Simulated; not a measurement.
# Sr2TiP2O9: from the listed structure to its properties, part 2 of 3

This session takes Sr2TiP2O9 and sets out to find the equilibrium cell and see whether it has a gap, which orbitals make up the states near it and how charge is shared.

DFT PBEsol, scalar-relativistic, plane waves, PAW. Earlier steps stand in the parts before.

### Step 3. The relaxation

input.yaml

```yaml
crystal:
  lattice:
    - [3.720185733, -8.006075, 0.0]
    - [3.720185733, 8.006075, 0.0]
    - [-3.4605929873, 0.0, 5.9162378552]
  atoms:
    - { symbol: Sr, position: [0.043631, 0.957387, 0.250646] }
    - { symbol: Sr, position: [0.957387, 0.043631, 0.750646] }
    - { symbol: Sr, position: [0.623433, 0.375486, 0.250022] }
    - { symbol: Sr, position: [0.375486, 0.623433, 0.750022] }
    - { symbol: Ti, position: [0.015951, 0.522127, 0.018329] }
    - { symbol: Ti, position: [0.522127, 0.015951, 0.518329] }
    - { symbol: P, position: [0.423271, 0.577693, 0.250433] }
    - { symbol: P, position: [0.577693, 0.423271, 0.750433] }
    - { symbol: P, position: [0.163292, 0.837454, 0.750109] }
    - { symbol: P, position: [0.837454, 0.163292, 0.250109] }
    - { symbol: O, position: [0.204206, 0.790996, 0.247034] }
    - { symbol: O, position: [0.790996, 0.204206, 0.747034] }
    - { symbol: O, position: [0.517273, 0.244695, 0.537343] }
    - { symbol: O, position: [0.755291, 0.484051, 0.96406] }
    - { symbol: O, position: [0.484051, 0.755291, 0.46406] }
    - { symbol: O, position: [0.244695, 0.517273, 0.037343] }
    - { symbol: O, position: [0.359551, 0.312039, 0.761405] }
    - { symbol: O, position: [0.687924, 0.640656, 0.738281] }
    - { symbol: O, position: [0.640656, 0.687924, 0.238281] }
    - { symbol: O, position: [0.312039, 0.359551, 0.261405] }
    - { symbol: O, position: [0.378485, 0.932525, 0.726432] }
    - { symbol: O, position: [0.068053, 0.622393, 0.775832] }
    - { symbol: O, position: [0.622393, 0.068053, 0.275832] }
    - { symbol: O, position: [0.932525, 0.378485, 0.226432] }
    - { symbol: O, position: [0.218186, 0.004159, 0.961661] }
    - { symbol: O, position: [0.99628, 0.781715, 0.538214] }
    - { symbol: O, position: [0.781715, 0.99628, 0.038214] }
    - { symbol: O, position: [0.004159, 0.218186, 0.461661] }
basis:
  ecutwfc: 420
kpoints:
  mp_grid: { grid: [4, 4, 4] }
hamiltonian:
  xc: pbesol
scf:
  occupations: { method: gaussian, width: 0.02 }
output:
  forces: true
  stress: true
  eigenvalues: true
relax:
  adjacent_minimum: "off"
  f_tol: 0.005
  max_steps: 80
  cell: { stress_tol: 0.05 }
```

On the command line:

```console
$ dft run input.yaml --threads 8 --pin off --max-ram 22528MiB --backend cpu --events-out ev --progress --plain --runs-dir out
```

Output:

```text
Warning: RAYON_NUM_THREADS=8 ignored (pool sized by the plan → 8); use --threads N
Engine: dft, aarch64-unknown-linux-gnu
Pseudopotentials: kind: paw
Pseudopotential: Sr, paw, valence charge 10, recommended cutoff 420 eV (normal), Sr.paw
Pseudopotential: Ti, paw, valence charge 12, recommended cutoff 420 eV (normal), Ti.paw
Pseudopotential: P, paw, valence charge 5, recommended cutoff 420 eV (normal), P.paw
Pseudopotential: O, paw, valence charge 6, recommended cutoff 420 eV (normal), O.paw
Functional definition: PBEsol
  exchange = pbesol_x
  correlation = pbesol_c
Crystal: 28 atoms, lattice volume = 352.419 Å³
Basis set: ecut = 420 eV, 6893 PW (Γ), exchange–correlation on 120×120×96 points (8 copies of the dense FFT grid, shifted against one another)
Bands: 124, of which v1, the nominal top of the filled ones, is band 96 counted from 1 (95 counted from 0)
Symmetry: 2 space group operations
Space group: Cc (ITA 9), of the structure as read, at distance tolerance 7.1e-5 Å
k-points: 24 of 64 (time reversal used)
Non-local potential: Sr, projectors of the file, l = 0: 3, l = 1: 2, l = 2: 2
Non-local potential: Ti, projectors of the file, l = 0: 3, l = 1: 2, l = 2: 3, l = 3: 1
Non-local potential: P, projectors of the file, l = 0: 2, l = 1: 2, l = 2: 2
Non-local potential: O, projectors of the file, l = 0: 2, l = 1: 2, l = 2: 1
PAW form: soft (Blöchl's): semilocal exchange-correlation on the pseudo side does not see the compensation charge
PAW frozen core: Sr, regenerated for the run's functional, and the local potential with it (the file was generated under x = pbe(κ = 0.804, μ = 0.2195149727645171), c = pbe(β = 0.06672455060314922))
PAW frozen core: Ti, regenerated for the run's functional, and the local potential with it (the file was generated under x = pbe(κ = 0.804, μ = 0.2195149727645171), c = pbe(β = 0.06672455060314922))
PAW frozen core: P, regenerated for the run's functional, and the local potential with it (the file was generated under x = pbe(κ = 0.804, μ = 0.2195149727645171), c = pbe(β = 0.06672455060314922))
PAW frozen core: O, regenerated for the run's functional, and the local potential with it (the file was generated under x = pbe(κ = 0.804, μ = 0.2195149727645171), c = pbe(β = 0.06672455060314922))
PAW one-centre angular grid: Sr, 110 points (default); XC on 64 Gauss nodes
PAW one-centre angular grid: Ti, 590 points (default); XC on 64 Gauss nodes
PAW one-centre angular grid: P, 110 points (default); XC on 64 Gauss nodes
PAW one-centre angular grid: O, 110 points (default); XC on 64 Gauss nodes
Initial density: superposition of atomic densities (neutral atoms: chi_scale 0, normalization atom), corrected by the library's trained network
Initial wavefunctions: pseudopotential atomic-orbital guess
Functional: x = pbesol(κ = 0.804, μ = 0.12345679012345678), c = pbesol(β = 0.046)
SCF iter   1: F=—  HF=-32007.915818 eV  |F-HF|=—  |Δ(HF+E_count)|=         —  Δρ=1.44e-2  dr2=6.06e-1  ethr=1.77e-3  ⟨swp⟩=9.5  Hψ=16961  notcnv=0  defer=254
preconditioner: auto → Resta (q_TF=auto, 2.466 Å⁻¹)  ε∞=4.2  [insulator: Δε(μ)=2.843 eV  Ē_g=14.306 eV  σ=0.020 eV  W_gap=1.00  n_scr=84 (ndim 8)  ℏωp=25.6 eV  f_vac=0.012  D(μ)=0.00/eV (n_scr^D=0)  ε∞_Penn≈4.2]
SCF iter   2: F=—  HF=-32007.781561 eV  |F-HF|=—  |Δ(HF+E_count)|=   1.34e-1  Δρ=5.98e-3  dr2=1.42e-1  ethr=3.15e-4  ⟨swp⟩=2.9  Hψ=5360  notcnv=0  defer=498
SCF iter   3: F=—  HF=-32007.762209 eV  |F-HF|=—  |Δ(HF+E_count)|=   1.94e-2  Δρ=2.39e-3  dr2=2.43e-2  ethr=7.39e-5  ⟨swp⟩=3.0  Hψ=5080  notcnv=0  defer=498
SCF iter   4: F=—  HF=-32007.759014 eV  |F-HF|=—  |Δ(HF+E_count)|=   3.19e-3  Δρ=9.50e-4  dr2=3.97e-3  ethr=1.27e-5  ⟨swp⟩=2.2  Hψ=4295  notcnv=0  defer=498
SCF iter   5: F=—  HF=-32007.758764 eV  |F-HF|=—  |Δ(HF+E_count)|=   2.50e-4  Δρ=4.15e-4  dr2=8.15e-4  ethr=2.07e-6  ⟨swp⟩=2.0  Hψ=3696  notcnv=0  defer=498
SCF iter   6: F=—  HF=-32007.758723 eV  |F-HF|=—  |Δ(HF+E_count)|=   4.08e-5  Δρ=1.06e-4  dr2=4.36e-5  ethr=4.25e-7  ⟨swp⟩=2.0  Hψ=4107  notcnv=0  defer=498
SCF iter   7: F=—  HF=-32007.758665 eV  |F-HF|=—  |Δ(HF+E_count)|=   5.80e-5  Δρ=6.59e-5  dr2=1.23e-5  ethr=2.27e-8  ⟨swp⟩=2.0  Hψ=4614  notcnv=0  defer=498
SCF iter   8: F=—  HF=-32007.758665 eV  |F-HF|=—  |Δ(HF+E_count)|=   5.23e-7  Δρ=1.46e-5  dr2=8.44e-7  ethr=6.40e-9  ⟨swp⟩=2.0  Hψ=4350  notcnv=0  defer=498
SCF iter   9: F=-32007.758665 eV  HF=-32007.758665 eV  |F-HF|=1.22e-8  |Δ(HF+E_count)|=   2.20e-7  Δρ=3.95e-6  dr2=5.83e-8  ethr=5.21e-11  ⟨swp⟩=19.3  Hψ=21389  notcnv=0
SCF 1 converged in 9 iterations: F = -32007.758665 eV  dr2 = 5.83e-8
relax step   1: F+E_penalty+E_count = -32007.75866506 eV  Δ(F+E_penalty+E_count) = +0.000e0 eV  max|allowed force component| = 1.889e-1 eV/Å  Δτ_max = 0.0000 Å  P = -4.204 GPa  Ω = 352.419 Å³  (9 SCF iters, dr2 threshold 1.00e-7 eV, accepted)
[... from here on, the SCF cycles and remarks between the steps are left out ...]
relax step   2: F+E_penalty+E_count = -32007.77095557 eV  Δ(F+E_penalty+E_count) = -1.229e-2 eV  max|allowed force component| = 4.950e-1 eV/Å  Δτ_max = 0.1114 Å  P = +2.455 GPa  Ω = 329.695 Å³  energy of the carried Pulay correction = +9.499e-2 eV  (7 SCF iters, dr2 threshold 2.80e-6 eV, rejected (line search))
relax step   3: F+E_penalty+E_count = -32007.98997760 eV  Δ(F+E_penalty+E_count) = -2.313e-1 eV  max|allowed force component| = 8.777e-2 eV/Å  Δτ_max = 0.0341 Å  P = -0.684 GPa  Ω = 340.590 Å³  energy of the carried Pulay correction = +4.867e-2 eV  (10 SCF iters, accepted)
relax step   4: F+E_penalty+E_count = -32008.00104526 eV  Δ(F+E_penalty+E_count) = -1.107e-2 eV  max|allowed force component| = 1.116e-1 eV/Å  Δτ_max = 0.0086 Å  P = -0.042 GPa  Ω = 339.176 Å³  energy of the carried Pulay correction = +5.460e-2 eV  (6 SCF iters, dr2 threshold 1.63e-6 eV, accepted)
relax step   5: F+E_penalty+E_count = -32007.96590497 eV  Δ(F+E_penalty+E_count) = +3.514e-2 eV  max|allowed force component| = 4.883e-1 eV/Å  Δτ_max = 0.0746 Å  P = -0.187 GPa  Ω = 338.028 Å³  energy of the carried Pulay correction = +5.943e-2 eV  (7 SCF iters, dr2 threshold 7.78e-7 eV, rejected (line search))
relax step   6: F+E_penalty+E_count = -32008.00592387 eV  Δ(F+E_penalty+E_count) = -4.879e-3 eV  max|allowed force component| = 6.506e-2 eV/Å  Δτ_max = 0.0275 Å  P = -0.051 GPa  Ω = 338.780 Å³  energy of the carried Pulay correction = +5.627e-2 eV  (10 SCF iters, accepted)
relax step   7: F+E_penalty+E_count = -32008.00693321 eV  Δ(F+E_penalty+E_count) = -1.009e-3 eV  max|allowed force component| = 2.208e-2 eV/Å  Δτ_max = 0.0085 Å  P = +0.017 GPa  Ω = 338.737 Å³  energy of the carried Pulay correction = +5.644e-2 eV  (6 SCF iters, dr2 threshold 2.65e-7 eV, accepted)
relax step   8: F+E_penalty+E_count = -32008.00694233 eV  Δ(F+E_penalty+E_count) = -9.116e-6 eV  max|allowed force component| = 9.734e-3 eV/Å  Δτ_max = 0.0048 Å  P = -0.006 GPa  Ω = 338.797 Å³  energy of the carried Pulay correction = +5.619e-2 eV  (6 SCF iters, dr2 threshold 3.05e-8 eV, accepted)
relax step   9: F+E_penalty+E_count = -32008.00703927 eV  Δ(F+E_penalty+E_count) = -9.694e-5 eV  max|allowed force component| = 2.185e-3 eV/Å  Δτ_max = 0.0017 Å  P = +0.001 GPa  Ω = 338.781 Å³  energy of the carried Pulay correction = +5.626e-2 eV  (6 SCF iters, dr2 threshold 5.92e-9 eV, accepted)
relax step  10: F+E_penalty+E_count = -32007.96157444 eV  Δ(F+E_penalty+E_count) = +4.546e-2 eV  max|allowed force component| = 2.156e-3 eV/Å  Δτ_max = 0.0000 Å  P = -0.249 GPa  Ω = 338.781 Å³  stress off target by 2.66e-1 GPa  SCF on the basis re-selected at this cell (its energy is not comparable with the rows above)  (6 SCF iters)
relax step  11: F+E_penalty+E_count = -32007.96584724 eV  Δ(F+E_penalty+E_count) = -4.273e-3 eV  max|allowed force component| = 1.976e-2 eV/Å  Δτ_max = 0.0029 Å  P = +0.014 GPa  Ω = 337.895 Å³  energy of the carried Pulay correction = +3.706e-3 eV  (6 SCF iters, dr2 threshold 1.77e-7 eV, accepted)
relax step  12: F+E_penalty+E_count = -32007.96556952 eV  Δ(F+E_penalty+E_count) = +2.777e-4 eV  max|allowed force component| = 8.962e-3 eV/Å  Δτ_max = 0.0018 Å  P = -0.002 GPa  Ω = 337.979 Å³  energy of the carried Pulay correction = +3.360e-3 eV  (6 SCF iters, dr2 threshold 2.44e-8 eV, accepted)
relax step  13: F+E_penalty+E_count = -32007.96559642 eV  Δ(F+E_penalty+E_count) = -2.690e-5 eV  max|allowed force component| = 7.199e-4 eV/Å  Δτ_max = 0.0004 Å  P = -0.000 GPa  Ω = 337.974 Å³  energy of the carried Pulay correction = +3.381e-3 eV  (6 SCF iters, dr2 threshold 5.02e-9 eV, accepted)
relax step  14: F+E_penalty+E_count = -32007.96226474 eV  Δ(F+E_penalty+E_count) = +3.332e-3 eV  max|allowed force component| = 7.177e-4 eV/Å  Δτ_max = 0.0000 Å  P = -0.010 GPa  Ω = 337.974 Å³  stress off target by 1.49e-2 GPa  SCF on the basis re-selected at this cell (its energy is not comparable with the rows above)  (6 SCF iters)
basis re-selected at this cell: Δ(F+E_penalty+E_count) = +3.332e-3 eV, ΔP = -0.010 GPa vs the last step (what re-selecting the basis moved, of the pressure what is left beyond the Pulay correction that the steps carried, after the strain that the cell walked since its last selection, with what the two solves' SCF thresholds leave and, on support functions, any second-order correction that the steps lacked; it is no measure of the basis error at this ecutwfc). This SCF's stress stands 1.49e-2 GPa from its target on what of the cell is left free (relax.cell.stress_tol is 5.00e-2 GPa) and its largest allowed force component is 7.18e-4 eV/Å (relax.f_tol is 5.00e-3 eV/Å): within both
SCF converged after 6 iterations
Free energy (F): -32007.962265 eV
Harris-Foulkes:  -32007.962265 eV  (|F-HF|=7.28e-12)
Internal energy: -32007.962265 eV  (E = F + TS)
E sigma→0 (E₀):  -32007.962265 eV
Fermi energy:    8.291480 eV
--- Per-component energies (eV) ---
  E_band       = -848.609888
  E_kinetic    = 5025.918520
  E_local      = -11439.603322  (includes V_loc(G=0)·N_el)
  E_nonlocal   = 1814.440364
  E_hartree    = 3886.328738
  E_xc         = -2456.511723
  E_vxc        = -2842.199204  (∫ρ·V_xc dr)
  E_paw        = -17582.168684  (= ΣΔE_a)
  E_vpaw       = -1179.868627  (= ΣTr[D̂ρ^β])
  E_aug_tail   = 0.044958  (compensation charges beyond the density's cutoff)
  E_ewald      = -11258.046842
  E_core_change = 1.635725  (= ΣΔE_core)
  E_smearing   = -0.000000  (= −TS)
  E_closure    = 0.000000  (closes the sum)
  Σ components = -32007.962265   (vs F -32007.962265, Δ=0.00e0)
--- Forces (eV/Å), atoms counted from 1 ---
  atom   1  Sr    -0.00018632    -0.00022495    -0.00000067
  atom   2  Sr    -0.00018632     0.00022495    -0.00000067
  atom   3  Sr    -0.00011017    -0.00003574     0.00002856
  atom   4  Sr    -0.00011017     0.00003574     0.00002856
  atom   5  Ti    -0.00001585     0.00004517     0.00017115
  atom   6  Ti    -0.00001585    -0.00004517     0.00017115
  atom   7  P      0.00006171     0.00049031    -0.00000948
  atom   8  P      0.00006171    -0.00049031    -0.00000948
  atom   9  P     -0.00071773     0.00017355     0.00017299
  atom  10  P     -0.00071773    -0.00017355     0.00017299
  atom  11  O      0.00017264     0.00057377     0.00027629
  atom  12  O      0.00017264    -0.00057377     0.00027629
  atom  13  O     -0.00025243    -0.00009095    -0.00006930
  atom  14  O      0.00021140    -0.00012479    -0.00013638
  atom  15  O      0.00021140     0.00012479    -0.00013638
  atom  16  O     -0.00025243     0.00009095    -0.00006930
  atom  17  O      0.00028181    -0.00017710     0.00010116
  atom  18  O     -0.00039360    -0.00024166    -0.00019510
  atom  19  O     -0.00039360     0.00024166    -0.00019510
  atom  20  O      0.00028181     0.00017710     0.00010116
  atom  21  O      0.00030858     0.00052644     0.00015185
  atom  22  O      0.00016155     0.00040851    -0.00056039
  atom  23  O      0.00016155    -0.00040851    -0.00056039
  atom  24  O      0.00030858    -0.00052644     0.00015185
  atom  25  O      0.00048626    -0.00022972     0.00023016
  atom  26  O     -0.00000789    -0.00034769    -0.00016098
  atom  27  O     -0.00000789     0.00034769    -0.00016098
  atom  28  O      0.00048626     0.00022972     0.00023016
  max |Σ_I F_I| component: 2.86e-7 eV/Å
--- Stress (GPa, compression-positive) ---
       -0.006459       0.000000      -0.000291
        0.000000      -0.009102       0.000000
       -0.000275       0.000000      -0.014900
  P = ⅓ Tr σ = -0.0102 GPa (-0.102 kbar)
--- Band table (eV; the first three rows and the last of 24) ---
  k-point 0: bands = ["-49.2190", "-49.2130", "-25.7020", "-25.6680", "-25.6655", "-25.5844", "-25.5764", "-25.5306", "-25.2025", "-25.1609", "-24.8935", "-24.8909", "-13.4575", "-13.2467", "-13.0767", "-12.9954", "-11.3553", "-11.1926", "-11.0398", "-10.7229", "-10.7124", "-10.6396", "-10.6376", "-10.6003", "-10.5910", "-10.5457", "-10.4048", "-10.2288", "-9.4797", "-8.5916", "-7.3645", "-7.2191", "-7.1884", "-7.1309", "-7.1035", "-7.0073", "-6.8973", "-6.8971", "-6.8945", "-6.8640", "-6.8189", "-6.7875", "-1.1049", "-0.5397", "-0.4792", "-0.0494", "0.6181", "1.3783", "1.3934", "1.4070", "1.6754", "1.9775", "2.0069", "2.0565", "2.2032", "2.2093", "2.2517", "2.7111", "2.7758", "2.8383", "3.0927", "3.5750", "3.6718", "3.8282", "3.8809", "3.9908", "4.0041", "4.2249", "4.2472", "4.3046", "4.6029", "4.6530", "4.7148", "4.7607", "4.7828", "4.8731", "5.0069", "5.1423", "5.3953", "5.4377", "5.5187", "5.6643", "5.7403", "5.9248", "6.0329", "6.0413", "6.0772", "6.0879", "6.1443", "6.1539", "6.2302", "6.4165", "6.5012", "6.6290", "6.7306", "6.7999", "9.7627", "10.0038", "10.0213", "10.0881", "10.6348", "11.5248", "11.9335", "12.2631", "12.4730", "13.2985", "13.9056", "13.9681", "14.0343", "14.3161", "14.5766", "14.6220", "14.8816", "15.0307", "15.1477", "15.2104", "15.2118", "15.3279", "15.6873", "15.6880", "15.8278", "15.9252", "16.0493", "16.2019"]
[... 3 lines left out ...]
--- Relaxed structure (12 steps of the walk, 10 accepted, 2 SCFs on fresh bases) ---
  F+E_penalty+E_count = -32007.96226474 eV   max|allowed force component| = 7.177e-4 eV/Å   (the final SCF, on the basis selected at the relaxed cell)
  cell:  # Å, volume = 337.9739 Å³
    - [3.6758781791714727, -7.899573656554757, -0.0008847741873803302]
    - [3.6758781791714727, 7.899573656554757, -0.0008847741873802775]
    - [-3.420784255652801, 1.9382199213308297e-17, 5.8203596711727394]
  atoms:
    - { symbol: Sr, position: [0.046567604940225216, 0.9568671866366532, 0.2526985504876384] }
    - { symbol: Sr, position: [0.9568671866366532, 0.046567604940225105, 0.7526985504876382] }
    - { symbol: Sr, position: [0.6242677491860052, 0.3755829294007803, 0.2506454666118504] }
    - { symbol: Sr, position: [0.3755829294007803, 0.6242677491860054, 0.7506454666118502] }
    - { symbol: Ti, position: [0.012348155794058364, 0.5173829175149245, 0.014151366799640332] }
    - { symbol: Ti, position: [0.5173829175149244, 0.012348155794058346, 0.5141513667996404] }
    - { symbol: P, position: [0.42498474260196784, 0.5763318148703325, 0.2505810973450202] }
    - { symbol: P, position: [0.5763318148703325, 0.4249847426019678, 0.7505810973450203] }
    - { symbol: P, position: [0.1626580664261389, 0.8384652527137112, 0.7503968566095589] }
    - { symbol: P, position: [0.8384652527137111, 0.16265806642613884, 0.25039685660955885] }
    - { symbol: O, position: [0.20650510703018193, 0.7915983205222269, 0.247681480386486] }
    - { symbol: O, position: [0.791598320522227, 0.20650510703018207, 0.7476814803864861] }
    - { symbol: O, position: [0.5128964784538523, 0.24200409615653026, 0.5352596357614356] }
    - { symbol: O, position: [0.7582583715630157, 0.4888576756763109, 0.966957070849608] }
    - { symbol: O, position: [0.48885767567631094, 0.7582583715630158, 0.4669570708496081] }
    - { symbol: O, position: [0.24200409615653015, 0.5128964784538522, 0.03525963576143553] }
    - { symbol: O, position: [0.35785453682152835, 0.3138944762166263, 0.7652518367241872] }
    - { symbol: O, position: [0.686285071514321, 0.6422331590196123, 0.733750789989806] }
    - { symbol: O, position: [0.6422331590196122, 0.6862850715143209, 0.2337507899898059] }
    - { symbol: O, position: [0.31389447621662625, 0.35785453682152835, 0.2652518367241872] }
    - { symbol: O, position: [0.380720478352919, 0.9342642442622662, 0.7284192998954174] }
    - { symbol: O, position: [0.06541378251442537, 0.6200654095716474, 0.7736972011730712] }
    - { symbol: O, position: [0.6200654095716475, 0.06541378251442542, 0.27369720117307134] }
    - { symbol: O, position: [0.9342642442622658, 0.38072047835291867, 0.22841929989541737] }
    - { symbol: O, position: [0.2175382593244313, 0.006492890484732949, 0.9645343916304872] }
    - { symbol: O, position: [0.9947494817047287, 0.7831147407258454, 0.5357759557357923] }
    - { symbol: O, position: [0.7831147407258454, 0.9947494817047287, 0.035775955735792356] }
    - { symbol: O, position: [0.006492890484733088, 0.2175382593244314, 0.4645343916304872] }
```

Run time: 6.9 min. Hardware: 8 threads of Arm Neoverse V1, shared host; peak memory 2.3 GiB.

The steps of the relaxation:

| step | energy from step 1 (eV/cell) | largest force component (eV/Å) | pressure (GPa) | volume (Å³) |
| --- | --- | --- | --- | --- |
| 1 | 0.0000 | 0.1889 | -4.20 | 352.42 |
| 2 | -0.0123 | 0.4950 | 2.46 | 329.70 |
| 3 | -0.2313 | 0.0878 | -0.68 | 340.59 |
| 4 | -0.2424 | 0.1116 | -0.04 | 339.18 |
| 5 | -0.2072 | 0.4883 | -0.19 | 338.03 |
| 6 | -0.2473 | 0.0651 | -0.05 | 338.78 |
| 7 | -0.2483 | 0.0221 | 0.02 | 338.74 |
| 8 | -0.2483 | 0.0097 | -0.01 | 338.80 |
| 9 | -0.2484 | 0.0022 | 0.00 | 338.78 |
| 10 | -0.2029 | 0.0022 | -0.25 | 338.78 |
| 11 | -0.2072 | 0.0198 | 0.01 | 337.90 |
| 12 | -0.2069 | 0.0090 | 0.00 | 337.98 |
| 13 | -0.2069 | 0.0007 | 0.00 | 337.97 |
| 14 | -0.2036 | 0.0007 | -0.01 | 337.97 |

Step 1 is the start. Steps 10, 14 each repeat the geometry before them on a plane-wave basis chosen anew, so the energy can jump there without any move. Steps 2, 5 were tried and not accepted. The walk judges its steps with a correction for the finite basis (Pulay term) that this column leaves out, so accepted steps can climb here and lower ones be refused.

|  | before | after | change |
| --- | --- | --- | --- |
| a (Å) | 8.828 | 8.713 | -1.3 % |
| b (Å) | 8.828 | 8.713 | -1.3 % |
| c (Å) | 6.854 | 6.751 | -1.5 % |
| α (°) | 102.28 | 102.35 | +0.1 % |
| β (°) | 102.28 | 102.35 | +0.1 % |
| γ (°) | 130.15 | 130.09 | 0.0 % |
| volume (Å³/atom) | 12.59 | 12.07 | -4.1 % |
| shortest distance (Å) | 1.527 | 1.522 | -0.3 % |
| space group (0.01 Å) | Cc | Cc | same |

Forces and stress were held to the start's 2 operations: a distortion of lower symmetry was not tested.

(Continued in part 3 of 3.)
